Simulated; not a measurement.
# CuCH2 (doublet): PBE, r2SCAN, PBE0, B3LYP, wB97M-V, B2PLYP, RPA-PBE over vertical spin and charge gaps, def2-SVP

Aim: run CuCH2 (doublet) with these functionals over vertical spin and charge gaps, and hold them against the top wave-function level at the same points.

Computed with an electronic-structure code, Gaussian basis. Level: def2-SVP, all electrons in the functionals, frozen cores in the correlation of double hybrids and RPA.

The runs, in order: PBE, r2SCAN, PBE0, B3LYP, wB97M-V, B2PLYP, RPA-PBE, at charge 0, doublet; charge 0, quartet; charge 1, singlet; charge 1, triplet.

8 further runs of the same task are left out: 3 for a known fault of the program, 5 set aside as unsound or not needed.

### Step 1. The geometry

The geometry is a PBE0/def2-TZVP stationary point (not a proven minimum).

4 atoms, charge 0, spin multiplicity 2.

Atoms are counted from 1 here; the program's logs count them from 0.

Bond lengths: Cu1–C2 1.844 Å, C2–H3 1.088 Å, C2–H4 1.088 Å. Angles: Cu1–C2–H3 122.4°, Cu1–C2–H4 122.4°, H3–C2–H4 115.3°.

No dispersion term is added; wB97M-V holds VV10 nonlocal correlation. B3LYP takes the VWN-RPA correlation.

The geometry shown and the zero of energy belong to the point charge 0, doublet. The yardstick, UCCSD(T), and other wave-function levels (R restricted, U unrestricted, valence and pair active spaces) come from earlier runs.

### Step 2. PBE, charge 0, doublet

in.yaml reads:

```yaml
crystal:
  periodic: [false, false, false]
  atoms:
    - {symbol: Cu, position_ang: [0.000000, 0.000000, 0.348595]}
    - {symbol: C, position_ang: [0.000000, 0.000000, -1.495609]}
    - {symbol: H, position_ang: [0.000000, 0.918804, -2.077761]}
    - {symbol: H, position_ang: [0.000000, -0.918804, -2.077761]}
basis:
  gaussian: {orbitals: def2-SVP}
magnetization: {spin_polarized: true, initial_magnetization: 1}
hamiltonian: {xc: {name: PBE}}
output: {orbitals: {seedname: orbitals}}
```

On the command line:

```
$ dft run in.yaml --threads 1 --pin off --events-out ev --progress --plain --max-ram 4096MiB --backend cpu
```

What it wrote (excerpt; [...] marks lines left out):

```text
Functional definition: PBE
  name "PBE"
  cite "Perdew, Burke & Ernzerhof, Phys. Rev. Lett. 77, 3865 (1996) doi:10.1103/PhysRevLett.77.3865"
  parent pbe
[...]
658 factors; their error is unknown
[...]
mean field -45692.23999525 eV, -1679.1588485127 hartree, gradient 1.4e-5 eV, S^2 0.755718; 3 other end points of the search recorded, 0 dependent functions left out
reference -45692.24003710 eV, -1679.1588500507 hartree; 19, 18 occupied and 36, 37 virtual orbitals, 658 factors
Total energy: -45692.24003710 eV, -1679.1588500507 hartree
```

Run time: 2.4 s. Hardware: 1 thread of AMD EPYC 7R13, shared host.

From the report: ⟨S²⟩ of the determinant 0.756 (pure doublet: 0.75).

### Step 3. PBE, charge 0, quartet

in.yaml: that of step 2 with these lines changed.

```diff
@@ -9,3 +9,3 @@
   gaussian: {orbitals: def2-SVP}
-magnetization: {spin_polarized: true, initial_magnetization: 1}
+magnetization: {spin_polarized: true, initial_magnetization: 3}
 hamiltonian: {xc: {name: PBE}}
```

The command is unchanged.

What it wrote (excerpt; [...] marks lines left out):

```text
Functional definition: PBE
  name "PBE"
  cite "Perdew, Burke & Ernzerhof, Phys. Rev. Lett. 77, 3865 (1996) doi:10.1103/PhysRevLett.77.3865"
  parent pbe
[...]
658 factors; their error is unknown
[...]
mean field -45689.87724147 eV, -1679.0720189127 hartree, gradient 1.7e-5 eV, S^2 3.754202; 11 other end points of the search recorded, 0 dependent functions left out
reference -45689.87729338 eV, -1679.0720208207 hartree; 20, 17 occupied and 35, 38 virtual orbitals, 658 factors
Total energy: -45689.87729338 eV, -1679.0720208207 hartree
```

Run time: 9 s. Hardware: 1 thread of AMD EPYC 7R13, shared host.

From the report: ⟨S²⟩ of the determinant 3.754 (pure quartet: 3.75).

From charge 0, doublet: +2.363 eV.

### Step 4. PBE, charge 1, singlet

in.yaml: that of step 3 with these lines changed.

```diff
@@ -9,3 +9,4 @@
   gaussian: {orbitals: def2-SVP}
-magnetization: {spin_polarized: true, initial_magnetization: 3}
+total_charge: 1
+magnetization: {spin_polarized: true, initial_magnetization: 0}
 hamiltonian: {xc: {name: PBE}}
```

Launched as before.

What it wrote (excerpt; [...] marks lines left out):

```text
Functional definition: PBE
  name "PBE"
  cite "Perdew, Burke & Ernzerhof, Phys. Rev. Lett. 77, 3865 (1996) doi:10.1103/PhysRevLett.77.3865"
  parent pbe
[...]
658 factors; their error is unknown
[...]
mean field -45684.52496386 eV, -1678.8753263386 hartree, gradient 7.2e-6 eV, S^2 0.000000; 8 other end points of the search recorded, 0 dependent functions left out
reference -45684.52505014 eV, -1678.8753295092 hartree; 18, 18 occupied and 37, 37 virtual orbitals, 658 factors
Total energy: -45684.52505014 eV, -1678.8753295092 hartree
```

Run time: 5.5 s. Hardware: 1 thread of AMD EPYC 7R13, shared host.

From the report: ⟨S²⟩ of the determinant 0.000 (pure singlet: 0.00).

From charge 0, doublet: +7.715 eV.

### Step 5. PBE, charge 1, triplet

in.yaml: that of step 4 with these lines changed.

```diff
@@ -10,3 +10,3 @@
 total_charge: 1
-magnetization: {spin_polarized: true, initial_magnetization: 0}
+magnetization: {spin_polarized: true, initial_magnetization: 2}
 hamiltonian: {xc: {name: PBE}}
```

The command is unchanged.

What it wrote (excerpt; [...] marks lines left out):

```text
Functional definition: PBE
  name "PBE"
  cite "Perdew, Burke & Ernzerhof, Phys. Rev. Lett. 77, 3865 (1996) doi:10.1103/PhysRevLett.77.3865"
  parent pbe
[...]
658 factors; their error is unknown
[...]
mean field -45683.36215910 eV, -1678.8325940518 hartree, gradient 5.9e-6 eV, S^2 2.005027; 7 other end points of the search recorded, 0 dependent functions left out
reference -45683.36224764 eV, -1678.8325973056 hartree; 19, 17 occupied and 36, 38 virtual orbitals, 658 factors
Total energy: -45683.36224764 eV, -1678.8325973056 hartree
```

Run time: 5.5 s. Hardware: 1 thread of AMD EPYC 7R13, shared host.

From the report: ⟨S²⟩ of the determinant 2.005 (pure triplet: 2.00).

From charge 0, doublet: +8.878 eV.

### Step 6. r2SCAN, charge 0, doublet

in.yaml: that of step 5 with these lines changed.

```diff
@@ -9,5 +9,3 @@
   gaussian: {orbitals: def2-SVP}
-total_charge: 1
-magnetization: {spin_polarized: true, initial_magnetization: 2}
-hamiltonian: {xc: {name: PBE}}
-output: {orbitals: {seedname: orbitals}}
+magnetization: {spin_polarized: true, initial_magnetization: 1}
+hamiltonian: {xc: {name: r2SCAN}}
```

The command is unchanged.

What it wrote (excerpt; [...] marks lines left out):

```text
Functional definition: r2SCAN
  name "r2SCAN"
  cite "Furness, Kaplan, Ning, Perdew & Sun, J. Phys. Chem. Lett. 11, 8208 (2020) doi:10.1021/acs.jpclett.0c02405"
  cite "Furness, Kaplan, Ning, Perdew & Sun, J. Phys. Chem. Lett. 11, 9248 (2020) doi:10.1021/acs.jpclett.0c03077"
  parent r2scan
[...]
658 factors; their error is unknown
[...]
mean field -45699.48247339 eV, -1679.4250046754 hartree, gradient 7.3e-5 eV, S^2 0.759276; 2 other end points of the search recorded, 0 dependent functions left out
reference -45699.48249072 eV, -1679.4250053122 hartree; 19, 18 occupied and 36, 37 virtual orbitals, 658 factors
Total energy: -45699.48249072 eV, -1679.4250053122 hartree
```

Run time: 3.4 s. Hardware: 1 thread of AMD EPYC 7R13, shared host.

From the report: ⟨S²⟩ of the determinant 0.759 (pure doublet: 0.75).

### Step 7. r2SCAN, charge 0, quartet

in.yaml: that of step 6 with these lines changed.

```diff
@@ -9,3 +9,3 @@
   gaussian: {orbitals: def2-SVP}
-magnetization: {spin_polarized: true, initial_magnetization: 1}
+magnetization: {spin_polarized: true, initial_magnetization: 3}
 hamiltonian: {xc: {name: r2SCAN}}
```

Same command.

What it wrote (excerpt; [...] marks lines left out):

```text
Functional definition: r2SCAN
  name "r2SCAN"
  cite "Furness, Kaplan, Ning, Perdew & Sun, J. Phys. Chem. Lett. 11, 8208 (2020) doi:10.1021/acs.jpclett.0c02405"
  cite "Furness, Kaplan, Ning, Perdew & Sun, J. Phys. Chem. Lett. 11, 9248 (2020) doi:10.1021/acs.jpclett.0c03077"
  parent r2scan
[...]
658 factors; their error is unknown
[...]
mean field -45697.40770576 eV, -1679.3487583713 hartree, gradient 2.9e-5 eV, S^2 3.757900; 5 other end points of the search recorded, 0 dependent functions left out
reference -45697.40773242 eV, -1679.3487593509 hartree; 20, 17 occupied and 35, 38 virtual orbitals, 658 factors
Total energy: -45697.40773242 eV, -1679.3487593509 hartree
```

Wall time 12 s (1 thread of AMD EPYC 7R13, shared host).

From the report: ⟨S²⟩ of the determinant 3.758 (pure quartet: 3.75).

From charge 0, doublet: +2.075 eV.

### Step 8. r2SCAN, charge 1, singlet

in.yaml: that of step 7 with these lines changed.

```diff
@@ -9,3 +9,5 @@
   gaussian: {orbitals: def2-SVP}
-magnetization: {spin_polarized: true, initial_magnetization: 3}
+total_charge: 1
+magnetization: {spin_polarized: true, initial_magnetization: 0}
 hamiltonian: {xc: {name: r2SCAN}}
+output: {forces: true}
```

The command is unchanged.

What it wrote (excerpt; [...] marks lines left out):

```text
Functional definition: r2SCAN
  name "r2SCAN"
  cite "Furness, Kaplan, Ning, Perdew & Sun, J. Phys. Chem. Lett. 11, 8208 (2020) doi:10.1021/acs.jpclett.0c02405"
  cite "Furness, Kaplan, Ning, Perdew & Sun, J. Phys. Chem. Lett. 11, 9248 (2020) doi:10.1021/acs.jpclett.0c03077"
  parent r2scan
[...]
658 factors; their error is unknown
[...]
Total energy: -45691.70935390 eV, -1679.1393478028 hartree
Atom 0 at     0.000000     0.000000     0.348595 Å, force     0.000000     0.000000    -0.226421 eV/Å
Atom 1 at     0.000000     0.000000    -1.495609 Å, force    -0.000000    -0.000000     1.280385 eV/Å
Atom 2 at     0.000000     0.918804    -2.077761 Å, force     0.000000     0.340798    -0.526982 eV/Å
Atom 3 at     0.000000    -0.918804    -2.077761 Å, force     0.000000    -0.340798    -0.526982 eV/Å
Dipole moment:    -0.000000     0.000000    -0.099238 e Å
```

It took 8.5 s on 1 thread of AMD EPYC 7R13, shared host.

From the report: ⟨S²⟩ of the determinant 0.000 (pure singlet: 0.00).

From charge 0, doublet: +7.773 eV.

### Step 9. r2SCAN, charge 1, triplet

in.yaml: that of step 8 with these lines changed.

```diff
@@ -10,3 +10,3 @@
 total_charge: 1
-magnetization: {spin_polarized: true, initial_magnetization: 0}
+magnetization: {spin_polarized: true, initial_magnetization: 2}
 hamiltonian: {xc: {name: r2SCAN}}
```

The command is unchanged.

What it wrote:

```text
Functional definition: r2SCAN
  name "r2SCAN"
  cite "Furness, Kaplan, Ning, Perdew & Sun, J. Phys. Chem. Lett. 11, 8208 (2020) doi:10.1021/acs.jpclett.0c02405"
  cite "Furness, Kaplan, Ning, Perdew & Sun, J. Phys. Chem. Lett. 11, 9248 (2020) doi:10.1021/acs.jpclett.0c03077"
  parent r2scan
  parameter k0 = 0.174
  parameter k1 = 0.065
  parameter a1 = 4.9479
  exchange = r2scan_x(k0 = k0, k1 = k1, a1 = a1)
  correlation = r2scan_c
658 factors; their error is unknown
mean field evaluation 1: about -45673.2246 eV, gradient 7.1e1 eV
mean field evaluation 2: about -44935.5340 eV, gradient 1.9e2 eV
mean field evaluation 4: about -45677.2866 eV, gradient 6.3e1 eV
mean field evaluation 8: about -45686.0695 eV, gradient 3.9e1 eV
mean field evaluation 16: about -45690.7795 eV, gradient 2.5e-5 eV
mean field -45690.77949120 eV, -1679.1051759788 hartree, gradient 2.5e-5 eV, S^2 2.008314; 0 other end points of the search recorded, 0 dependent functions left out
the calculation of the forces begins
reference -45690.77953928 eV, -1679.1051777458 hartree; 19, 17 occupied and 36, 38 virtual orbitals, 658 factors
Total energy: -45690.77953928 eV, -1679.1051777458 hartree
Atom 0 at     0.000000     0.000000     0.348595 Å, force     0.000000     0.000000     0.240269 eV/Å
Atom 1 at     0.000000     0.000000    -1.495609 Å, force    -0.000000    -0.000000    -0.943145 eV/Å
Atom 2 at     0.000000     0.918804    -2.077761 Å, force     0.000000     0.886506     0.351438 eV/Å
Atom 3 at     0.000000    -0.918804    -2.077761 Å, force     0.000000    -0.886506     0.351438 eV/Å
Dipole moment:    -0.000000    -0.000000     0.270828 e Å
```

It took 3.5 s on 1 thread of AMD EPYC 7R13, shared host.

From the report: ⟨S²⟩ of the determinant 2.008 (pure triplet: 2.00).

From charge 0, doublet: +8.703 eV.

### Step 10. PBE0, charge 0, doublet

in.yaml: that of step 9 with these lines changed.

```diff
@@ -9,5 +9,4 @@
   gaussian: {orbitals: def2-SVP}
-total_charge: 1
-magnetization: {spin_polarized: true, initial_magnetization: 2}
-hamiltonian: {xc: {name: r2SCAN}}
-output: {forces: true}
+magnetization: {spin_polarized: true, initial_magnetization: 1}
+hamiltonian: {xc: {name: PBE0}}
+output: {orbitals: {seedname: orbitals}}
```

Same command.

What it wrote (excerpt; [...] marks lines left out):

```text
Functional definition: PBE0
  name "PBE0"
  cite "Adamo & Barone, J. Chem. Phys. 110, 6158 (1999) doi:10.1063/1.478522"
  cite "Perdew, Burke & Ernzerhof, Phys. Rev. Lett. 77, 3865 (1996) doi:10.1103/PhysRevLett.77.3865"
  parent pbe
[...]
600 factors; integrals over basis functions are off by at most 8.8e-4 eV
[...]
mean field -45692.46528074 eV, -1679.1671276019 hartree, gradient 5.3e-5 eV, S^2 0.759243; 0 other end points of the search recorded, 0 dependent functions left out
reference -45692.46531018 eV, -1679.1671286836 hartree; 19, 18 occupied and 36, 37 virtual orbitals, 600 factors
Total energy: -45692.46531018 eV, -1679.1671286836 hartree
```

It took 1.9 s on 1 thread of AMD EPYC 7R13, shared host.

From the report: ⟨S²⟩ of the determinant 0.759 (pure doublet: 0.75).

### Step 11. PBE0, charge 0, quartet

in.yaml: that of step 10 with these lines changed.

```diff
@@ -9,3 +9,3 @@
   gaussian: {orbitals: def2-SVP}
-magnetization: {spin_polarized: true, initial_magnetization: 1}
+magnetization: {spin_polarized: true, initial_magnetization: 3}
 hamiltonian: {xc: {name: PBE0}}
```

The command is unchanged.

What it wrote (excerpt; [...] marks lines left out):

```text
Functional definition: PBE0
  name "PBE0"
  cite "Adamo & Barone, J. Chem. Phys. 110, 6158 (1999) doi:10.1063/1.478522"
  cite "Perdew, Burke & Ernzerhof, Phys. Rev. Lett. 77, 3865 (1996) doi:10.1103/PhysRevLett.77.3865"
  parent pbe
[...]
600 factors; integrals over basis functions are off by at most 8.8e-4 eV
[...]
mean field -45690.27773140 eV, -1679.0867366464 hartree, gradient 2.9e-5 eV, S^2 3.755530; 4 other end points of the search recorded, 0 dependent functions left out
reference -45690.27776983 eV, -1679.0867380586 hartree; 20, 17 occupied and 35, 38 virtual orbitals, 600 factors
Total energy: -45690.27776983 eV, -1679.0867380586 hartree
```

Wall time 2.6 s (1 thread of AMD EPYC 7R13, shared host).

From the report: ⟨S²⟩ of the determinant 3.756 (pure quartet: 3.75).

From charge 0, doublet: +2.188 eV.

### Step 12. PBE0, charge 1, singlet

in.yaml: that of step 11 with these lines changed.

```diff
@@ -9,4 +9,5 @@
   gaussian: {orbitals: def2-SVP}
-magnetization: {spin_polarized: true, initial_magnetization: 3}
+total_charge: 1
+magnetization: {spin_polarized: true, initial_magnetization: 0}
 hamiltonian: {xc: {name: PBE0}}
-output: {orbitals: {seedname: orbitals}}
+output: {forces: true, orbitals: {seedname: orbitals}}
```

Same command.

What it wrote (excerpt; [...] marks lines left out):

```text
Functional definition: PBE0
  name "PBE0"
  cite "Adamo & Barone, J. Chem. Phys. 110, 6158 (1999) doi:10.1063/1.478522"
  cite "Perdew, Burke & Ernzerhof, Phys. Rev. Lett. 77, 3865 (1996) doi:10.1103/PhysRevLett.77.3865"
  parent pbe
[...]
600 factors; integrals over basis functions are off by at most 8.8e-4 eV
[...]
Total energy: -45684.73720451 eV, -1678.8831260386 hartree
Atom 0 at     0.000000     0.000000     0.348595 Å, force    -0.000000    -0.000000     0.214520 eV/Å
Atom 1 at     0.000000     0.000000    -1.495609 Å, force     0.000000     0.000000     0.910934 eV/Å
Atom 2 at     0.000000     0.918804    -2.077761 Å, force    -0.000000     0.330531    -0.562727 eV/Å
Atom 3 at     0.000000    -0.918804    -2.077761 Å, force    -0.000000    -0.330531    -0.562727 eV/Å
Dipole moment:    -0.000000    -0.000000    -0.152514 e Å
```

Wall time 2.6 s (1 thread of AMD EPYC 7R13, shared host).

From the report: ⟨S²⟩ of the determinant 0.000 (pure singlet: 0.00).

From charge 0, doublet: +7.728 eV.

[end of part 1 of 3]
